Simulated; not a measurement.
# TiO2(110) (I4_1/amd bulk, slab 6 Å thick) with one adsorbed CH4 per surface cell: relaxation and tunnelling images, part 4 of 4

The task: relax TiO2(110) (I4_1/amd bulk, slab 6 Å thick) with one adsorbed CH4 per surface cell and compute the vacuum tail of its states by energy, as an STM tip samples it, and see how charge moves on adsorption.

DFT PBE+D3(BJ), scalar-relativistic, plane waves, PAW.

## 7. The slab alone, at its places under the adsorbate

input.yaml

```yaml
crystal:
  lattice:
    - [5.35279833, 0.0, 0.0]
    - [-2.67639917, 4.757, 0.0]
    - [0.0, 0.0, 25.6024981246]
  atoms:
    - { symbol: Ti, position: [0.5, 0.0, 0.3319988526] }
    - { symbol: O, position: [0.2934, 0.5868, 0.3319988526] }
    - { symbol: O, position: [0.7066, 0.4132, 0.3319988526] }
    - { symbol: Ti, position: [0.0, 0.5, 0.3842671667] }
    - { symbol: O, position: [0.7934, 0.0868, 0.3842671667] }
    - { symbol: O, position: [0.2066, 0.9132, 0.3842671667] }
    - { symbol: Ti, position: [2.80294e-05, 1.81944e-05, 0.4358653661] }
    - { symbol: O, position: [0.7961802253, 0.59020095, 0.4401810827] }
    - { symbol: O, position: [0.203867267, 0.4097585098, 0.4401827352] }
    - { symbol: Ti, position: [0.5000214673, 0.4999534088, 0.4983702325] }
    - { symbol: O, position: [0.2759012632, 0.0655024309, 0.4898904126] }
    - { symbol: O, position: [0.7241532903, 0.934425753, 0.4898861623] }
    - { symbol: Ti, position: [0.5000393225, -4.41085e-05, 0.5328657393] }
    - { symbol: O, position: [0.3292922847, 0.6214034023, 0.5485983363] }
    - { symbol: O, position: [0.6708424709, 0.3785032696, 0.5485893993] }
basis:
  ecutwfc: 600.0
  fft_grid_basis: typed
kpoints:
  mp_grid: { grid: [6, 6, 1] }
hamiltonian:
  xc: pbe
  dispersion: d3bj
  pseudopotentials: { kind: paw }
scf:
  occupations: { method: gaussian, width: 0.05 }
output:
  forces: true
  eigenvalues: true
  write_density: true
  volumetric_format: npy
efield:
  axis: 3
  dipole_correction: true
  ramp_width: 0.04
```

Started as:

```
dft run input.yaml --threads 4 --pin off --max-ram 8847MiB --backend cpu --events-out ev --progress --plain --runs-dir out
```

The log of the run:

```text
Warning: RAYON_NUM_THREADS=4 ignored (pool sized by the plan → 4); use --threads N
Engine: dft, x86_64-unknown-linux-gnu
Pseudopotentials: kind: paw
Pseudopotential: Ti, paw, valence charge 12, recommended cutoff 420 eV (normal), Ti.paw
Pseudopotential: O, paw, valence charge 6, recommended cutoff 420 eV (normal), O.paw
Functional definition: PBE
  parameter kappa = 0.804
  parameter beta = 0.06672455060314922
  exchange = pbe_x(kappa = kappa, mu = beta*pi^2/3)
  correlation = pbe_c(beta = beta)
Crystal: 15 atoms, lattice volume = 651.923 Å³
Basis set: ecut = 600 eV, 21767 PW (Γ), exchange–correlation on 90×90×432 points (8 copies of the dense FFT grid, shifted against one another)
Bands: 75, of which v1, the nominal top of the filled ones, is band 60 counted from 1 (59 counted from 0)
Symmetry: 1 space group operations
Space group: P1 (ITA 1), of the structure as read, at distance tolerance 8.7e-5 Å
k-points: 20 of 36 (time reversal used)
Non-local potential: Ti, projectors of the file, l = 0: 3, l = 1: 2, l = 2: 3, l = 3: 1
Non-local potential: O, projectors of the file, l = 0: 2, l = 1: 2, l = 2: 1
PAW form: soft (Blöchl's): semilocal exchange-correlation on the pseudo side does not see the compensation charge
PAW one-centre angular grid: Ti, 590 points (default); XC on 64 Gauss nodes
PAW one-centre angular grid: O, 110 points (default); XC on 64 Gauss nodes
Initial density: superposition of atomic densities (neutral atoms: chi_scale 0, normalization atom), corrected by the library's trained network
Initial wavefunctions: pseudopotential atomic-orbital guess
Functional: x = pbe(κ = 0.804, μ = 0.2195149727645171), c = pbe(β = 0.06672455060314922)
SCF iter   1: F=—  HF=-18191.106290 eV  |F-HF|=—  |Δ(HF+E_count)|=         —  Δρ=3.92e-3  dr2=1.42e-1  ethr=1.77e-3  p=-0.179 e·Å  D=-4.96e-2 V/Å  ΔV_dip=1.27 eV  dr2_dipole=5.42e-3  V_vac-E_F(+/−)=5.60/4.33 eV  ⟨swp⟩=6.2  Hψ=6060  notcnv=0  defer=9
efield: sawtooth ramp at fractional position 0.9203 (placed from the atoms, in the widest stretch of the axis that holds none; the zero of the levels goes with the place), width 0.0400; the density the first Hamiltonian is built on has a dipole p = -0.179 e·Å; the dipole correction subtracts the counter field D = -4.96e-2 V/Å, which shifts the + side's vacuum level by +1.27 eV against the − side's; the planar-averaged density in the ramp window peaks in size at 1.0e-6 e/Å³
preconditioner: auto → Resta (q_TF=auto, 2.058 Å⁻¹)  ε∞=3.0  [insulator: Δε(μ)=1.683 eV  Ē_g=9.232 eV  σ=0.050 eV  W_gap=1.00  n_scr=94 (ndim 8)  ℏωp=13.0 eV  f_vac=0.691  D(μ)=0.00/eV (n_scr^D=0)  ε∞_Penn≈3.0  vacuum switching on, ρ_ref=6.2e-3 e/Å³]
SCF iter   2: F=—  HF=-18191.115878 eV  |F-HF|=—  |Δ(HF+E_count)|=   9.59e-3  Δρ=4.13e-3  dr2=1.75e-1  ethr=1.18e-4  p=-0.217 e·Å  D=-6.02e-2 V/Å  ΔV_dip=1.54 eV  dr2_dipole=2.16e-3  V_vac-E_F(+/−)=5.83/4.29 eV  ⟨swp⟩=3.0  Hψ=2999  notcnv=0  defer=196
SCF iter   3: F=—  HF=-18191.097750 eV  |F-HF|=—  |Δ(HF+E_count)|=   1.81e-2  Δρ=1.69e-3  dr2=1.84e-2  ethr=1.18e-4  p=-0.206 e·Å  D=-5.72e-2 V/Å  ΔV_dip=1.46 eV  dr2_dipole=6.10e-5  V_vac-E_F(+/−)=5.74/4.27 eV  ⟨swp⟩=3.1  Hψ=2039  notcnv=0  defer=196
SCF iter   4: F=—  HF=-18191.097320 eV  |F-HF|=—  |Δ(HF+E_count)|=   4.30e-4  Δρ=9.92e-4  dr2=6.22e-3  ethr=1.54e-5  p=-0.208 e·Å  D=-5.77e-2 V/Å  ΔV_dip=1.48 eV  dr2_dipole=1.05e-5  V_vac-E_F(+/−)=5.74/4.27 eV  ⟨swp⟩=2.0  Hψ=2139  notcnv=0  defer=184
SCF iter   5: F=—  HF=-18191.096969 eV  |F-HF|=—  |Δ(HF+E_count)|=   3.51e-4  Δρ=2.36e-4  dr2=2.26e-4  ethr=5.18e-6  p=-0.210 e·Å  D=-5.82e-2 V/Å  ΔV_dip=1.49 eV  dr2_dipole=6.41e-7  V_vac-E_F(+/−)=5.75/4.26 eV  ⟨swp⟩=2.0  Hψ=1743  notcnv=0  defer=184
SCF iter   6: F=—  HF=-18191.097052 eV  |F-HF|=—  |Δ(HF+E_count)|=   8.25e-5  Δρ=9.85e-5  dr2=4.59e-5  ethr=1.88e-7  p=-0.210 e·Å  D=-5.84e-2 V/Å  ΔV_dip=1.50 eV  dr2_dipole=2.06e-7  V_vac-E_F(+/−)=5.76/4.26 eV  ⟨swp⟩=2.0  Hψ=1936  notcnv=0  defer=182
SCF iter   7: F=—  HF=-18191.097105 eV  |F-HF|=—  |Δ(HF+E_count)|=   5.33e-5  Δρ=4.98e-5  dr2=1.42e-5  ethr=3.83e-8  p=-0.210 e·Å  D=-5.84e-2 V/Å  ΔV_dip=1.49 eV  dr2_dipole=1.30e-8  V_vac-E_F(+/−)=5.76/4.26 eV  ⟨swp⟩=2.0  Hψ=2052  notcnv=0  defer=182
SCF iter   8: F=—  HF=-18191.097108 eV  |F-HF|=—  |Δ(HF+E_count)|=   3.07e-6  Δρ=2.17e-5  dr2=2.43e-6  ethr=1.18e-8  p=-0.210 e·Å  D=-5.84e-2 V/Å  ΔV_dip=1.49 eV  dr2_dipole=1.07e-8  V_vac-E_F(+/−)=5.76/4.26 eV  ⟨swp⟩=2.0  Hψ=1914  notcnv=0  defer=182
SCF iter   9: F=—  HF=-18191.097109 eV  |F-HF|=—  |Δ(HF+E_count)|=   1.18e-6  Δρ=7.84e-6  dr2=3.71e-7  ethr=2.02e-9  p=-0.210 e·Å  D=-5.84e-2 V/Å  ΔV_dip=1.49 eV  dr2_dipole=1.70e-8  V_vac-E_F(+/−)=5.76/4.26 eV  ⟨swp⟩=2.0  Hψ=1934  notcnv=0  defer=182
SCF iter  10: F=—  HF=-18191.097110 eV  |F-HF|=—  |Δ(HF+E_count)|=   3.61e-7  Δρ=4.72e-6  dr2=1.68e-7  ethr=8.33e-11  p=-0.210 e·Å  D=-5.84e-2 V/Å  ΔV_dip=1.49 eV  dr2_dipole=5.39e-9  V_vac-E_F(+/−)=5.76/4.26 eV  ⟨swp⟩=12.8  Hψ=7053  notcnv=0
SCF iter  11: F=-18191.097110 eV  HF=-18191.097110 eV  |F-HF|=1.10e-8  |Δ(HF+E_count)|=   5.81e-8  Δρ=1.88e-6  dr2=1.90e-8  ethr=8.33e-11  p=-0.210 e·Å  D=-5.84e-2 V/Å  ΔV_dip=1.49 eV  dr2_dipole=1.19e-10  V_vac-E_F(+/−)=5.76/4.26 eV  ⟨swp⟩=4.2  Hψ=4678  notcnv=0
SCF 1 converged in 11 iterations: F = -18191.097110 eV  dr2 = 1.90e-8
SCF converged after 11 iterations
Free energy (F): -18191.097110 eV
Harris-Foulkes:  -18191.097110 eV  (|F-HF|=1.10e-8)
Internal energy: -18191.097110 eV  (E = F + TS)
E sigma→0 (E₀):  -18191.097110 eV
Fermi energy:    -1.516456 eV
Dipole field:    D = -0.058388 V/Å  (p = -0.210358 e·Å, saw-weighted, corrected)
Work function:   Φ+ = 5.7587 eV   Φ− = 4.2638 eV
Levels:          The Fermi level and band energies are counted from a zero that moves with the ramp; work functions are not
--- Per-component energies (eV) ---
  E_band       = -2302.409200
  E_kinetic    = 3103.967864
  E_local      = -128246.455889  (includes V_loc(G=0)·N_el)
  E_nonlocal   = 498.069169
  E_hartree    = 62543.153382
  E_xc         = -1225.685348
  E_vxc        = -1551.355721  (∫ρ·V_xc dr)
  E_paw        = -6806.470888  (= ΣΔE_a)
  E_vpaw       = -1192.500922  (= ΣTr[D̂ρ^β])
  E_aug_tail   = 0.006215  (compensation charges beyond the density's cutoff)
  E_efield     = 0.006141  (sawtooth field / dipole correction)
  E_vefield    = -0.430594  (∫n·V_field dr)
  E_ewald      = 51944.554760
  E_disp       = -2.242516  (pairwise vdW)
  E_smearing   = -0.000000  (= −TS)
  E_closure    = -0.000000  (closes the sum)
  Σ components = -18191.097110   (vs F -18191.097110, Δ=0.00e0)
--- Forces (eV/Å), atoms counted from 1 ---
  atom   1  Ti     0.00027079    -0.00000996     4.62009126
  atom   2  O     -0.20396279     2.16952280    -0.55113947
  atom   3  O      0.20444102    -2.16915909    -0.55091317
  atom   4  Ti    -0.00066964    -0.00062912    -0.86963368
  atom   5  O     -0.73145645    -1.52367664    -1.31730152
  atom   6  O      0.73233849     1.52343939    -1.31814612
  atom   7  Ti     0.00047609    -0.00040403    -0.01816091
  atom   8  O      0.00463783     0.00423027    -0.00998646
  atom   9  O     -0.00471263    -0.00397504    -0.00997253
  atom  10  Ti     0.00190975    -0.00035405     0.01054264
  atom  11  O     -0.00943088     0.01037752    -0.00445134
  atom  12  O      0.00849076    -0.01078919    -0.00391196
  atom  13  Ti    -0.00159936     0.00119692    -0.05558256
  atom  14  O     -0.00051990    -0.01534035     0.03933778
  atom  15  O     -0.00021311     0.01557051     0.03928163
  max |Σ_I F_I| component: 5.36e-5 eV/Å
--- Band table (eV; the first three rows and the last of 20) ---
  k-point 0: bands = ["-59.5262", "-58.9204", "-58.6580", "-58.5709", "-58.4149", "-35.9176", "-35.8818", "-35.5487", "-35.3098", "-35.2716", "-35.2501", "-35.1619", "-34.9236", "-34.8937", "-34.8779", "-34.8447", "-34.8007", "-34.7947", "-34.7851", "-34.5712", "-20.1305", "-19.5757", "-19.2932", "-19.0632", "-18.8113", "-18.5007", "-18.2577", "-18.2181", "-17.7952", "-17.6539", "-7.1071", "-6.9277", "-6.9051", "-6.6909", "-6.6848", "-6.4243", "-6.1626", "-5.9142", "-5.5965", "-5.5765", "-5.3560", "-5.2189", "-5.0803", "-5.0265", "-4.7817", "-4.6584", "-4.5157", "-4.3598", "-4.2923", "-4.0139", "-3.9243", "-3.8281", "-3.7852", "-3.2683", "-3.0835", "-3.0764", "-2.7808", "-2.6427", "-2.4433", "-2.3343", "-0.6987", "0.1383", "0.2368", "0.4030", "0.6089", "0.6191", "0.7555", "1.0231", "1.1019", "1.1915", "1.4168", "1.5558", "1.6494", "1.6760", "1.8997"]
  k-point 1: bands = ["-59.5261", "-58.9202", "-58.6571", "-58.5711", "-58.4159", "-35.9198", "-35.8791", "-35.5454", "-35.3081", "-35.2697", "-35.2304", "-35.1532", "-34.9221", "-34.9002", "-34.8824", "-34.8580", "-34.8013", "-34.7992", "-34.7789", "-34.5883", "-20.0706", "-19.5422", "-19.3354", "-19.0920", "-18.7829", "-18.4726", "-18.2796", "-18.2103", "-17.8342", "-17.6955", "-7.0816", "-6.9579", "-6.8764", "-6.7062", "-6.5846", "-6.3350", "-6.1636", "-6.0187", "-5.7866", "-5.4959", "-5.3867", "-5.2523", "-5.1496", "-4.9963", "-4.8372", "-4.6591", "-4.4299", "-4.2564", "-4.0976", "-3.9771", "-3.8853", "-3.8687", "-3.6441", "-3.3137", "-3.2205", "-3.0385", "-2.8461", "-2.7262", "-2.5575", "-2.4237", "-0.6802", "0.0977", "0.3043", "0.4176", "0.5330", "0.7055", "0.8020", "1.0640", "1.0988", "1.2311", "1.3948", "1.4669", "1.6554", "1.7411", "1.8925"]
  k-point 2: bands = ["-59.5260", "-58.9196", "-58.6554", "-58.5716", "-58.4179", "-35.9235", "-35.8747", "-35.5389", "-35.3067", "-35.2657", "-35.1940", "-35.1095", "-34.9338", "-34.9249", "-34.9123", "-34.8578", "-34.8073", "-34.7976", "-34.7718", "-34.6239", "-19.9144", "-19.5179", "-19.3905", "-19.1706", "-18.6970", "-18.4117", "-18.3912", "-18.1250", "-17.9282", "-17.8005", "-7.0633", "-6.9987", "-6.8840", "-6.6885", "-6.5128", "-6.2474", "-6.1569", "-5.9898", "-5.8037", "-5.5329", "-5.3899", "-5.2659", "-5.1356", "-4.9342", "-4.7873", "-4.6775", "-4.4951", "-4.3507", "-4.0148", "-3.9273", "-3.8843", "-3.6343", "-3.5614", "-3.4166", "-3.2451", "-3.1016", "-2.9522", "-2.9121", "-2.6906", "-2.4941", "-0.6503", "0.1057", "0.3394", "0.4462", "0.4517", "0.7977", "0.8494", "1.0764", "1.1304", "1.2631", "1.3549", "1.4362", "1.6953", "1.8102", "1.9127"]
  k-point 19: bands = ["-59.5262", "-58.9197", "-58.6542", "-58.5716", "-58.4189", "-35.9176", "-35.8820", "-35.5487", "-35.2919", "-35.2726", "-35.1996", "-35.0245", "-35.0072", "-34.9210", "-34.9041", "-34.8588", "-34.7991", "-34.7963", "-34.7770", "-34.6439", "-19.7598", "-19.7514", "-19.3149", "-19.1836", "-18.6613", "-18.4700", "-18.3790", "-18.0623", "-17.9286", "-17.8371", "-7.1354", "-7.0075", "-6.8638", "-6.7829", "-6.3183", "-6.1623", "-6.0733", "-5.9762", "-5.5486", "-5.5368", "-5.2609", "-5.1585", "-5.0382", "-5.0060", "-4.6685", "-4.6576", "-4.4856", "-4.3570", "-4.2764", "-4.1850", "-3.9994", "-3.8228", "-3.6806", "-3.3138", "-3.2528", "-3.1473", "-3.1083", "-3.0656", "-2.8116", "-2.6208", "-0.3119", "0.1912", "0.2562", "0.4760", "0.7891", "0.7900", "0.9505", "1.0323", "1.1987", "1.2887", "1.4747", "1.5724", "1.6637", "1.6975", "1.7985"]
```

Run time: 24 s. Hardware: 4 threads of Intel Xeon 6975P-C (Granite Rapids), shared host; peak memory 2.7 GiB.

From the log: gap on the mesh 1.64 eV; dipole along +c -0.210 e·Å per cell.

## 8. The adsorbate layer alone

input.yaml

```yaml
crystal:
  lattice:
    - [5.35279833, 0.0, 0.0]
    - [-2.67639917, 4.757, 0.0]
    - [0.0, 0.0, 25.6024981246]
  atoms:
    - { symbol: H, position: [-0.0015081766, 0.5082119733, 0.6310781858] }
    - { symbol: C, position: [-0.0019044538, 0.5033941576, 0.6738169451] }
    - { symbol: H, position: [0.0144054582, 0.3210622597, 0.6872321381] }
    - { symbol: H, position: [0.181455327, 0.6952755079, 0.688902225] }
    - { symbol: H, position: [0.799114026, 0.4888416882, 0.6885523078] }
basis:
  ecutwfc: 600.0
  fft_grid_basis: typed
kpoints:
  mp_grid: { grid: [6, 6, 1] }
hamiltonian:
  xc: pbe
  dispersion: d3bj
  pseudopotentials: { kind: paw }
scf:
  occupations: { method: gaussian, width: 0.05 }
output:
  forces: true
  eigenvalues: true
  write_density: true
  volumetric_format: npy
efield:
  axis: 3
  dipole_correction: true
  ramp_width: 0.04
```

Started as:

```
dft run input.yaml --threads 4 --pin off --max-ram 8847MiB --backend cpu --events-out ev --progress --plain --runs-dir out
```

The log of the run, shortened:

```text
Warning: RAYON_NUM_THREADS=4 ignored (pool sized by the plan → 4); use --threads N
[...]
[... 4 set-up lines as earlier in the session ...]
[...]
Crystal: 5 atoms, lattice volume = 651.923 Å³
[...]
--- Forces (eV/Å), atoms counted from 1 ---
  atom   1  H      0.00297688     0.01133102    -0.00057376
  atom   2  C      0.03800724    -0.00247297     0.08002216
  atom   3  H     -0.02658155    -0.00520432    -0.02387547
  atom   4  H     -0.01860927     0.00293040    -0.04086848
  atom   5  H      0.00419095    -0.00658899    -0.01466306
[...]
--- Band table (eV; the first three rows and the last of 20) ---
  k-point 0: bands = ["-16.7907", "-9.2212", "-9.1330", "-9.1090", "-1.0520", "0.0625", "0.2970", "0.7754", "0.7986"]
[...]
```

It took 3.4 s on 4 threads of Intel Xeon 6975P-C (Granite Rapids), shared host; peak memory 1.2 GiB.

This gives gap on the mesh 8.06 eV.

## 9. Density difference of adsorption

Slab with adsorbate less slab and adsorbate layer alone, all at the adsorbed geometry (valence pseudo-densities).

Almost no charge crosses the mid-plane, and 0.03 electrons are displaced in all. The induced dipole is −0.03 e Å per cell along the outward normal.

The interaction energy at fixed geometry is −0.12 eV per adsorbate: physisorption. The top face's vacuum level stands 5.98 eV above the Fermi level with the adsorbate and 5.76 eV for the slab alone at the same geometry (+0.22 eV).

## 10. Summary of results

This closing draws on all 4 parts.

| quantity | value |
| --- | --- |
| vacuum level over zero bias, top face | 5.98 eV |
| gap of the slab on its mesh | 1.64 eV |
| corrugation at −1.05 V, tip 3.4 Å up | 63 pm |
| corrugation at −2.80 V, tip 4.4 Å up | 63 pm |
| interaction energy at fixed geometry | -0.12 eV |
| height of the adsorbate over the top atom | 2.11 Å |

At −1.05 V the brightest spots lie over the C atom of the adsorbate; the darkest points are over the O atoms about 1.5 Å below the slab's top atoms. At −2.80 V the brightest spots lie over the C atom of the adsorbate; the darkest points are over the O atoms about 1.5 Å below the slab's top atoms. The interaction energy at fixed geometry is −0.12 eV per adsorbate: physisorption. The model has an s-wave tip and no tip-sample forces.

The gaps are Kohn-Sham values of a semilocal functional, not quasiparticle or optical gaps. Such gaps usually fall short of the measured ones.
